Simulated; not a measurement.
# TePb2Se: a first look

Aim: a quick single point of TePb2Se as listed.

Method: DFT PBE, scalar-relativistic, plane waves, PAW.

### Step 1. The system as given

Symmetry: R-3m, No. 166, trigonal system. The conventional cell has a = 4.494 Å, b = 4.494 Å, c = 22.005 Å, α = 90.00°, β = 90.00°, γ = 120.00°. Around Te (site symmetry -3m) lie 6 Pb at 3.25 Å. Pb (site symmetry 3m) is surrounded by 3 Se at 3.11 Å and 3 Te at 3.25 Å. Se (site symmetry -3m) is surrounded by 6 Pb at 3.11 Å.

Structure file:

```cif
data_structure
_symmetry_space_group_name_H-M 'R-3m:H'
_symmetry_Int_Tables_number 166
_cell_length_a 4.4942
_cell_length_b 4.4942
_cell_length_c 22.0050
_cell_angle_alpha 90.000
_cell_angle_beta 90.000
_cell_angle_gamma 120.000
_cell_volume 384.91
loop_
_atom_site_label
_atom_site_type_symbol
_atom_site_symmetry_multiplicity
_atom_site_Wyckoff_symbol
_atom_site_fract_x
_atom_site_fract_y
_atom_site_fract_z
_atom_site_occupancy
Te1 Te 3 b 0.33333 0.66667 0.16667 1
Pb1 Pb 6 c 0.66667 0.33333 0.07803 1
Se1 Se 3 a 0.00000 0.00000 0.00000 1
```

Source of the structure: the Materials Project (structure only).

### Step 2. A first look at the start

Contents of input.yaml:

```yaml
crystal:
  lattice:
    - [2.2470990907, 1.2973632649, 7.3349964561]
    - [-2.2470990907, 1.2973632649, 7.3349964561]
    - [0.0, -2.5947265298, 7.3349964561]
  atoms:
    - { symbol: Te, position: [0.5, 0.5, 0.5] }
    - { symbol: Pb, position: [0.74469737, 0.74469737, 0.74469737] }
    - { symbol: Pb, position: [0.25530263, 0.25530263, 0.25530263] }
    - { symbol: Se, position: [0.0, 0.0, 0.0] }
basis:
  ecutwfc: 420
kpoints:
  mp_grid: { grid: [6, 6, 6] }
hamiltonian:
  xc: pbe
scf:
  occupations: { method: gaussian, width: 0.1 }
output:
  forces: true
  stress: true
  eigenvalues: true
```

Launch:

```bash
$ dft run input.yaml --threads 1 --pin off --max-ram 1228MiB --backend cpu --events-out ev --progress --plain --runs-dir out
```

Log (excerpt; [...] marks lines left out):

```text
[...]
SCF converged after 6 iterations
Free energy (F): -36263.776388 eV
[...]
E sigma→0 (E₀):  -36263.776388 eV
Entropy (-TS):   -0.000000 eV (-0.000 meV/atom)
Fermi energy:    8.676334 eV
[...]
--- Forces (eV/Å), atoms counted from 1 ---
  atom   1  Te    -0.00000000     0.00000000    -0.00000000
  atom   2  Pb     0.00000000     0.00000000    -0.01295843
  atom   3  Pb    -0.00000000    -0.00000000     0.01295843
  atom   4  Se     0.00000000    -0.00000000     0.00000000
[...]
--- Stress (GPa, compression-positive) ---
        0.747832       0.000000       0.000000
        0.000000       0.747832      -0.000000
        0.000000      -0.000000       0.765650
  P = ⅓ Tr σ = 0.7538 GPa (7.538 kbar)
--- Band table (eV; the first three rows and the last of 32) ---
[...]
```


### Step 3. A reference point on a finer mesh

input.yaml: that of step 2 with these lines changed.

```diff
@@ -13,3 +13,3 @@
 kpoints:
-  mp_grid: { grid: [6, 6, 6] }
+  mp_grid: { grid: [12, 12, 12] }
 hamiltonian:
@@ -17,3 +17,3 @@
 scf:
-  occupations: { method: gaussian, width: 0.1 }
+  occupations: { method: gaussian, width: 0.05 }
 output:
```

Launch:

```bash
$ dft run input.yaml --threads 1 --pin off --max-ram 1228MiB --backend cpu --events-out ev --progress --plain --runs-dir out
```

Log:

```text
Warning: RAYON_NUM_THREADS=1 ignored (pool sized by the plan → 1); use --threads N
basis.fft_grid_basis auto: the FFT boxes are laid along the combinations [[1, 0, -1], [0, 1, -1], [0, 0, 1]] of the cell's own vectors, 4.494, 4.494 and 7.780 Å long. The dense box has 32×32×54 points. Along the cell's own vectors, as sized, it would have 54×54×54, 2.85 times as many. Of the 12 symmetry operations that the crystal satisfies within crystal.symmetry.tolerance (time reversal apart; of a slab, those that keep its plane) the dense box along the cell's own vectors carries 12, and the one as laid loses 8 of those. basis.fft_grid_basis: typed keeps the cell's own vectors: state it where this run's energies or levels are differenced outside the engine with another run's, or held beside a run that keeps those vectors.
Engine: dft, x86_64-unknown-linux-gnu
Pseudopotentials: kind: paw
Pseudopotential: Te, paw, valence charge 16, recommended cutoff 420 eV (normal), Te.paw
Pseudopotential: Pb, paw, valence charge 14, recommended cutoff 420 eV (normal), Pb.paw
Pseudopotential: Se, paw, valence charge 16, recommended cutoff 420 eV (normal), Se.paw
Functional definition: PBE
  parameter kappa = 0.804
  parameter beta = 0.06672455060314922
  exchange = pbe_x(kappa = kappa, mu = beta*pi^2/3)
  correlation = pbe_c(beta = beta)
Crystal: 4 atoms, lattice volume = 128.302 Å³
Basis set: ecut = 420 eV, 2491 PW (Γ), FFT grids on a1−a3, a2−a3, a3, exchange–correlation on 64×64×108 points (8 copies of the dense FFT grid, shifted against one another)
Bands: 36, of which v1, the nominal top of the filled ones, is band 30 counted from 1 (29 counted from 0)
Symmetry: 12 space group operations
Space group: R-3m (ITA 166), of the structure as read, at distance tolerance 5.0e-5 Å
k-points: 189 of 1728
Non-local potential: Te, projectors of the file, l = 0: 2, l = 1: 2, l = 2: 2, l = 3: 2
Non-local potential: Pb, projectors of the file, l = 0: 2, l = 1: 2, l = 2: 2, l = 3: 2
Non-local potential: Se, projectors of the file, l = 0: 2, l = 1: 2, l = 2: 3, l = 3: 1
PAW form: soft (Blöchl's): semilocal exchange-correlation on the pseudo side does not see the compensation charge
PAW one-centre angular grid: Te, 590 points (default); XC on 64 Gauss nodes
PAW one-centre angular grid: Pb, 590 points (default); XC on 64 Gauss nodes
PAW one-centre angular grid: Se, 590 points (default); XC on 64 Gauss nodes
Initial density: superposition of atomic densities (neutral atoms: chi_scale 0, normalization atom), corrected by the library's trained network
Initial wavefunctions: pseudopotential atomic-orbital guess
Functional: x = pbe(κ = 0.804, μ = 0.2195149727645171), c = pbe(β = 0.06672455060314922)
SCF iter   1: F=—  HF=-36263.777075 eV  |F-HF|=—  |Δ(HF+E_count)|=         —  Δρ=7.52e-4  dr2=1.59e-3  ethr=1.77e-3  ⟨swp⟩=8.6  Hψ=29962  notcnv=0
preconditioner: auto → Resta (q_TF=auto, 2.404 Å⁻¹)  ε∞=3.1  [insulator: Δε(μ)=0.590 eV  Ē_g=14.180 eV  σ=0.050 eV  W_gap=1.00  n_scr=28 (ndim 8)  ℏωp=20.7 eV  f_vac=0.019  D(μ)=0.00/eV (n_scr^D=0)  ε∞_Penn≈3.1]
SCF iter   2: F=—  HF=-36263.774037 eV  |F-HF|=—  |Δ(HF+E_count)|=   3.04e-3  Δρ=3.94e-4  dr2=1.34e-4  ethr=2.65e-6  ⟨swp⟩=2.2  Hψ=14158  notcnv=0  defer=13
SCF iter   3: F=—  HF=-36263.774084 eV  |F-HF|=—  |Δ(HF+E_count)|=   4.70e-5  Δρ=2.19e-4  dr2=4.08e-5  ethr=2.23e-7  ⟨swp⟩=2.0  Hψ=12195  notcnv=0  defer=5
automatic band count: iteration 3 solves 35 bands in place of 36: the levels show a gap, and the empty bands left out lie too high to hold charge; the band table lists the bands solved (type scf.n_extra_bands for more)
Error: SIGTERM received: cancelled by the caller after 3 completed SCF iterations
```

Run time: 40 s. Hardware: 1 thread of an x86-64 CPU, shared host.

The run hit its time limit, so its numbers aren't used.

### Step 4. A reference point on a finer mesh

input.yaml: that of step 3 with these lines changed.

```diff
@@ -13,3 +13,3 @@
 kpoints:
-  mp_grid: { grid: [12, 12, 12] }
+  mp_grid: { grid: [9, 9, 9] }
 hamiltonian:
```

Launch:

```bash
$ dft run input.yaml --threads 1 --pin off --max-ram 1228MiB --backend cpu --events-out ev --progress --plain --runs-dir out
```

Log:

```text
Warning: RAYON_NUM_THREADS=1 ignored (pool sized by the plan → 1); use --threads N
basis.fft_grid_basis auto: the FFT boxes are laid along the combinations [[1, 0, -1], [0, 1, -1], [0, 0, 1]] of the cell's own vectors, 4.494, 4.494 and 7.780 Å long. The dense box has 32×32×54 points. Along the cell's own vectors, as sized, it would have 54×54×54, 2.85 times as many. Of the 12 symmetry operations that the crystal satisfies within crystal.symmetry.tolerance (time reversal apart; of a slab, those that keep its plane) the dense box along the cell's own vectors carries 12, and the one as laid loses 8 of those. basis.fft_grid_basis: typed keeps the cell's own vectors: state it where this run's energies or levels are differenced outside the engine with another run's, or held beside a run that keeps those vectors.
[... 10 set-up lines as earlier in the session ...]
Crystal: 4 atoms, lattice volume = 128.302 Å³
Basis set: ecut = 420 eV, 2491 PW (Γ), FFT grids on a1−a3, a2−a3, a3, exchange–correlation on 64×64×108 points (8 copies of the dense FFT grid, shifted against one another)
Bands: 36, of which v1, the nominal top of the filled ones, is band 30 counted from 1 (29 counted from 0)
[... 2 set-up lines as earlier in the session ...]
k-points: 85 of 729
[... 10 set-up lines as earlier in the session ...]
SCF iter   1: F=—  HF=-36263.777475 eV  |F-HF|=—  |Δ(HF+E_count)|=         —  Δρ=7.51e-4  dr2=1.60e-3  ethr=1.77e-3  ⟨swp⟩=8.5  Hψ=13476  notcnv=0
preconditioner: auto → Resta (q_TF=auto, 2.404 Å⁻¹)  ε∞=3.1  [insulator: Δε(μ)=0.649 eV  Ē_g=14.180 eV  σ=0.050 eV  W_gap=1.00  n_scr=28 (ndim 8)  ℏωp=20.7 eV  f_vac=0.019  D(μ)=0.00/eV (n_scr^D=0)  ε∞_Penn≈3.1]
SCF iter   2: F=—  HF=-36263.774446 eV  |F-HF|=—  |Δ(HF+E_count)|=   3.03e-3  Δρ=3.90e-4  dr2=1.32e-4  ethr=2.66e-6  ⟨swp⟩=2.2  Hψ=6323  notcnv=0  defer=3
SCF iter   3: F=—  HF=-36263.774493 eV  |F-HF|=—  |Δ(HF+E_count)|=   4.77e-5  Δρ=2.17e-4  dr2=3.99e-5  ethr=2.20e-7  ⟨swp⟩=2.0  Hψ=5486  notcnv=0  defer=1
automatic band count: iteration 3 solves 35 bands in place of 36: the levels show a gap, and the empty bands left out lie too high to hold charge; the band table lists the bands solved (type scf.n_extra_bands for more)
SCF iter   4: F=—  HF=-36263.774540 eV  |F-HF|=—  |Δ(HF+E_count)|=   4.69e-5  Δρ=4.90e-5  dr2=3.32e-6  ethr=6.66e-8  ⟨swp⟩=2.5  Hψ=4597  notcnv=0  defer=1
SCF iter   5: F=—  HF=-36263.774543 eV  |F-HF|=—  |Δ(HF+E_count)|=   2.63e-6  Δρ=2.07e-5  dr2=7.14e-7  ethr=5.54e-9  ⟨swp⟩=2.0  Hψ=5487  notcnv=0  defer=1
```

Run time: 38 s. Hardware: 1 thread of an x86-64 CPU, shared host.

Time ran out before the run ended; nothing from it is used below.

### Step 5. What came out

| quantity | value |
| --- | --- |
| probe | converged |
| ref-b | timeout |
| ref-p | timeout |
| probe: pressure, largest force, gap | 0.8 GPa, 0.01 eV/Å, 0.59 eV |

What this shows: Only the probe's values stand, at the starting geometry and on a coarse mesh. Spin-orbit coupling is left out, which matters for the bands of Pb, Te.

These are semilocal Kohn-Sham gaps, which aren't the measured quantity.
